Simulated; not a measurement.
# TaBe2: what a guessed cell relaxes into

Aim: relax a trial structure of TaBe2 and see where it ends.

Program: an electronic-structure code. Level of theory: DFT PBE, scalar-relativistic, plane waves, PAW. These are calculated values, not measurements.

1 further run of the same task is left out (it didn't finish).

### 1 The structure to begin with

Symmetry: Fm-3m, No. 225, cubic system. Conventional cell: a = 4.660 Å, b = 4.660 Å, c = 4.660 Å, α = 90.00°, β = 90.00°, γ = 90.00°. Ta (site symmetry m-3m) is surrounded by 8 Be at 2.02 Å. Be (site symmetry -43m) is surrounded by 4 Ta at 2.02 Å.

As a file:

```
CELL_PARAMETERS angstrom
0.00000 2.32992 2.32992
2.32992 0.00000 2.32992
2.32992 2.32992 0.00000
ATOMIC_POSITIONS crystal
Ta 0.00000 0.00000 0.00000
Be 0.25000 0.25000 0.25000
Be 0.75000 0.75000 0.75000
```

A structure generator made this guess: species swapped into a database cell of NbH2 (Fm-3m, No. 225), with Ta on the Nb sites and Be on the H sites. The dimensions are guesses.

### 2 A first look at the guess

Contents of input.yaml:

```yaml
crystal:
  lattice:
    - [0.0, 2.32991734, 2.32991734]
    - [2.32991734, 0.0, 2.32991734]
    - [2.32991734, 2.32991734, 0.0]
  atoms:
    - { symbol: Ta, position: [0.0, 0.0, 0.0] }
    - { symbol: Be, position: [0.25, 0.25, 0.25] }
    - { symbol: Be, position: [0.75, 0.75, 0.75] }
basis:
  ecutwfc: 420
kpoints:
  mp_grid: { grid: [6, 6, 6] }
hamiltonian:
  xc: pbe
scf:
  occupations: { method: gaussian, width: 0.1 }
  lower_state_search: "off"
output:
  forces: true
  stress: true
  eigenvalues: true
```

On the command line:

```
> dft run input.yaml --threads 1 --pin off --max-ram 2048MiB --backend cpu --events-out ev --progress --plain --runs-dir out
```

Log, shortened:

```text
[...]
SCF converged after 6 iterations
Free energy (F): -10109.515356 eV
[...]
E sigma→0 (E₀):  -10109.513799 eV
Entropy (-TS):   -0.003114 eV (-1.038 meV/atom)
Fermi energy:    17.988728 eV
[...]
--- Forces (eV/Å), atoms counted from 1 ---
  atom   1  Ta    -0.00000000     0.00000000     0.00000000
  atom   2  Be    -0.00000000    -0.00000000    -0.00000000
  atom   3  Be     0.00000000     0.00000000    -0.00000000
[...]
--- Stress (GPa, compression-positive) ---
      140.552922       0.000000       0.000000
        0.000000     140.552922       0.000000
        0.000000       0.000000     140.552922
  P = ⅓ Tr σ = 140.5529 GPa (1405.529 kbar)
--- Band table (eV; the first three rows and the last of 16) ---
  k-point 0: bands = ["-48.3292", "-15.1491", "-15.1491", "-15.1491", "8.3027", "13.7291", "13.7291", "13.7291", "19.5269", "19.5269", "26.6064", "26.6064", "26.6064"]
[...]
```

Run time: 0.61 s. Hardware: 1 thread of Intel Xeon Platinum 8488C (Sapphire Rapids), shared host; peak memory 0.4 GiB.

Read-out: pressure 140.6 GPa, largest force 0.00 eV/Å, gap on this mesh none (metal). A guess like this is first relaxed loosely on the coarse mesh.

(Continued in part 2 of 3.)
